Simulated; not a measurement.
# HfGe (singlet): correlated methods under varied settings at distance Hf1–Ge2 = 3.341 Å

Aim: run HfGe (singlet) at one geometry under a spread of methods and options, and see what each costs and gives.

Method: the settings change from run to run; program: unnamed code, Gaussian basis.

60 further runs of the same task are left out: 21 for a known fault of the program, 32 that didn't finish, 7 set aside as unsound or not needed.

### 1 What is computed

The geometry derives from a PBE0/def2-TZVP stationary point (not a proven minimum). One bond is set to the value named and the two fragments are kept rigid. No spin-orbit coupling is included. Elements past krypton take def2 core potentials. The filled d shell of Ge may be among the frozen orbitals whatever the setting's name suggests; the logs give the count.

2 atoms, charge 0, spin multiplicity 1.

Atoms are counted from 1 here; the program's logs count them from 0.

No contacts short enough for the rule that draws bonds.

### 2 BCCD(T)/def2-SVP

in.yaml

```yaml
crystal:
  periodic: [false, false, false]
  atoms:
    - {symbol: Hf, position_ang: [0.000000, 0.000000, 0.000000]}
    - {symbol: Ge, position_ang: [0.000000, 0.000000, 3.341000]}
basis:
  gaussian: {orbitals: def2-SVP}
magnetization: {spin_polarized: false}
hamiltonian: {xc: {name: B3LYP}}
correlation: {method: bccd_t, electrons: valence}
scf: {omitted_lower_state_checks: [cluster_reference]}
```

Started as:

```
dft run in.yaml --threads 1 --pin off --events-out ev --progress --plain --max-ram 2393MiB
```

The log of the run, shortened:

```text
Functional definition: B3LYP
  name "B3LYP"
  cite "Stephens, Devlin, Chabalowski & Frisch, J. Phys. Chem. 98, 11623 (1994) doi:10.1021/j100096a001"
  cite "Becke, Phys. Rev. A 38, 3098 (1988) doi:10.1103/PhysRevA.38.3098"
  cite "Lee, Yang & Parr, Phys. Rev. B 37, 785 (1988) doi:10.1103/PhysRevB.37.785"
  cite "Vosko, Wilk & Nusair, Can. J. Phys. 58, 1200 (1980) doi:10.1139/p80-159"
[...]
640 factors; integrals over basis functions are off by at most 5.5e-4 eV
[...]
mean field -57812.99587462 eV, -2124.5884113361 hartree, gradient 1.7e-6 eV, S^2 0.000000; 14 other end points of the search recorded, 0 dependent functions left out; unrestricted orbitals would lower it
9 core orbitals not correlated: weight in the atoms' cores, before any rotation towards them, 1.000 or more for the frozen orbitals, at most 0.000 for the correlated occupied ones
reference -57750.62026742 eV, -2122.2961500513 hartree; 13, 13 occupied and 42, 42 virtual orbitals, 640 factors
second order -13.06432703 eV of doubles, -0.68126282 eV of singles
cycle   1  -9.46367129 eV  change     4.1e0 eV  update   5.0e-1
[...]
cycle  17  -12.28108128 eV  change   -2.0e-5 eV  update   1.7e-5
perturbative correction -1.00451970 eV, -0.0369154182 hartree
Total energy: -57763.90586841 eV, -2122.7843868823 hartree
Checks for a lower state left out: cluster_reference
```

Run time: 26 s. Hardware: 1 thread of Arm Neoverse V1, shared host.

From the report: correlation -13.2856 eV; largest double amplitude 0.20.

### 3 CISD/def2-SVP

in.yaml

```yaml
crystal:
  periodic: [false, false, false]
  atoms:
    - {symbol: Hf, position_ang: [0.000000, 0.000000, 0.000000]}
    - {symbol: Ge, position_ang: [0.000000, 0.000000, 3.341000]}
basis:
  gaussian: {orbitals: def2-SVP, fitting: {mean_field: def2-universal-jkfit}}
correlation: {active_space: {ras: {orbitals: [4, 0, 42], electrons: 8, max_holes: 2, max_particles: 2}, fixed_orbitals: true}}
output: {forces: true}
```

The command is unchanged.

The log of the run, shortened:

```text
Functional definition: HF
  name "HF"
  cite "Fock, Z. Phys. 61, 126 (1930) doi:10.1007/BF01340294"
  parent pbe
[...]
493 factors; integrals over basis functions are off by at most 1.5e-2 eV
[...]
mean field -57751.77142810 eV, -2122.3384544259 hartree, gradient 1.8e-6 eV, S^2 0.000000; 19 other end points of the search recorded, 0 dependent functions left out
reference -57751.77142810 eV, -2122.3384544259 hartree; 22, 22 occupied and 42, 42 virtual orbitals, 493 factors
state -57755.80935614 eV, -2122.4868455446 hartree
[...]
Total energy: -57755.80935614 eV, -2122.4868455446 hartree
Atom 0 at     0.000000     0.000000     0.000000 Å, force     0.000000    -0.000000     2.410005 eV/Å
Atom 1 at     0.000000     0.000000     3.341000 Å, force    -0.000000     0.000000    -2.410005 eV/Å
Dipole moment:     0.000000    -0.000000    -0.994369 e Å
```

Wall time 12 s (1 thread of Arm Neoverse V1, shared host).

From the report: 10,707 determinants.

### 4 CISD/def2-mTZVP

in.yaml

```yaml
crystal:
  periodic: [false, false, false]
  atoms:
    - {symbol: Hf, position_ang: [0.000000, 0.000000, 0.000000]}
    - {symbol: Ge, position_ang: [0.000000, 0.000000, 3.341000]}
basis:
  gaussian: {orbitals: def2-mTZVP, point_charges: [{charge: -0.50, position_ang: [2.638, -0.755, -0.918]}]}
correlation: {active_space: {ras: {orbitals: [4, 0, 50], electrons: 8, max_holes: 2, max_particles: 2}, fixed_orbitals: true}}
accuracy: high
scf: {lower_state_search: full}
output: {forces: true}
```

The command is unchanged.

The log of the run, shortened:

```text
Functional definition: HF
  name "HF"
  cite "Fock, Z. Phys. 61, 126 (1930) doi:10.1007/BF01340294"
  parent pbe
[...]
1250 factors; integrals over basis functions are off by at most 6.9e-8 eV
[...]
mean field -57759.46850234 eV, -2122.6213166872 hartree, gradient 2.4e-8 eV, S^2 0.000000; 17 other end points of the search recorded, 0 dependent functions left out
reference -57759.46850234 eV, -2122.6213166872 hartree; 22, 22 occupied and 50, 50 virtual orbitals, 1250 factors
state -57763.44486062 eV, -2122.7674451587 hartree
[...]
Total energy: -57763.44486062 eV, -2122.7674451587 hartree
Atom 0 at     0.000000     0.000000     0.000000 Å, force     0.945704    -0.270662     2.428872 eV/Å
Atom 1 at     0.000000     0.000000     3.341000 Å, force    -0.093509     0.026762    -2.606999 eV/Å
Dipole moment:     0.869275     0.021612    -1.245554 e Å
```

Wall time 31 s (1 thread of Arm Neoverse V1, shared host); peak memory 0.45 GiB.

From the report: 55,101 determinants.

### 5 BCCD on RHF/def2-SVP

in.yaml

```yaml
crystal:
  periodic: [false, false, false]
  atoms:
    - {symbol: Hf, position_ang: [0.000000, 0.000000, 0.000000]}
    - {symbol: Ge, position_ang: [0.000000, 0.000000, 3.341000]}
basis:
  gaussian: {orbitals: def2-SVP}
magnetization: {spin_polarized: false}
correlation: {method: bccd, electrons: valence}
output: {forces: true}
```

Launched as before.

The log of the run, shortened:

```text
Functional definition: HF
  name "HF"
  cite "Fock, Z. Phys. 61, 126 (1930) doi:10.1007/BF01340294"
  parent pbe
[...]
640 factors; integrals over basis functions are off by at most 5.5e-4 eV
[...]
mean field -57751.77260057 eV, -2122.3384975136 hartree, gradient 2.4e-6 eV, S^2 0.000000; 28 other end points of the search recorded, 0 dependent functions left out; unrestricted orbitals would lower it
[...]
determinant -57751.77260057 eV, -2122.3384975136 hartree, with singles and doubles -57762.82499952 eV, -2122.7446656835 hartree
determinant -57751.55511935 eV, -2122.3305052261 hartree, with singles and doubles -57762.96782795 eV, -2122.7499145315 hartree
determinant -57751.33061996 eV, -2122.3222550257 hartree, with singles and doubles -57762.08949711 eV, -2122.7176364682 hartree
determinant -57751.31909082 eV, -2122.3218313376 hartree, with singles and doubles -57762.99095716 eV, -2122.7507645140 hartree
[...]
unrestricted determinant -57754.65023523 eV, -2122.4442486369 hartree, S^2 2.6466
9 core orbitals not correlated: weight in the atoms' cores, before any rotation towards them, 1.000 or more for the frozen orbitals, at most 0.000 for the correlated occupied ones
reference -57751.31909082 eV, -2122.3218313376 hartree; 13, 13 occupied and 42, 42 virtual orbitals, 640 factors
second order -11.77689902 eV of doubles, -0.00000000 eV of singles
cycle   1  -11.43989899 eV  change    2.4e-1 eV  update   1.4e-1
[...]
cycle  18  -11.60038262 eV  change    1.1e-6 eV  update   2.4e-6
WARN: the results are in doubt because among natural orbitals full CI differs from the method by -0.213 eV
[...]
Total energy: -57762.91947344 eV, -2122.7481375359 hartree
Atom 0 at     0.000000     0.000000     0.000000 Å, force    -0.000000    -0.000000     2.071243 eV/Å
Atom 1 at     0.000000     0.000000     3.341000 Å, force     0.000000     0.000000    -2.071243 eV/Å
Dipole moment:    -0.000000    -0.000000    -0.590133 e Å
In doubt: among natural orbitals full CI differs from the method by -0.213 eV
```

Wall time 95 s (1 thread of Arm Neoverse V1, shared host).

From the report: correlation -11.6004 eV; largest double amplitude 0.20. Mind the lines of doubt at the end of the log.

### 6 All runs side by side

 † marks a result that the program doubts.

```tsv
level	correlated	functions	energy (eV)	time
BCCD(T)/def2-SVP (on B3LYP orbitals)	valence	64	-57763.9059	26 s
CISD/def2-SVP	outside noble gas	64	-57755.8094	12 s
CISD/def2-mTZVP (beside a point charge)	outside noble gas	72	-57763.4449	31 s
BCCD on RHF/def2-SVP †	valence	64	-57762.9195	95 s
```

### 7 Results

```
quantity                         value
    runs                             4
quickest           CISD/def2-SVP, 12 s
 slowest  BCCD on RHF/def2-SVP †, 95 s
```

Total energies in different bases, with other cores or another treatment of relativity can't be set against each other. BCCD on RHF/def2-SVP † took 8 times as long as CISD/def2-SVP; the jobs differ in more than the method.
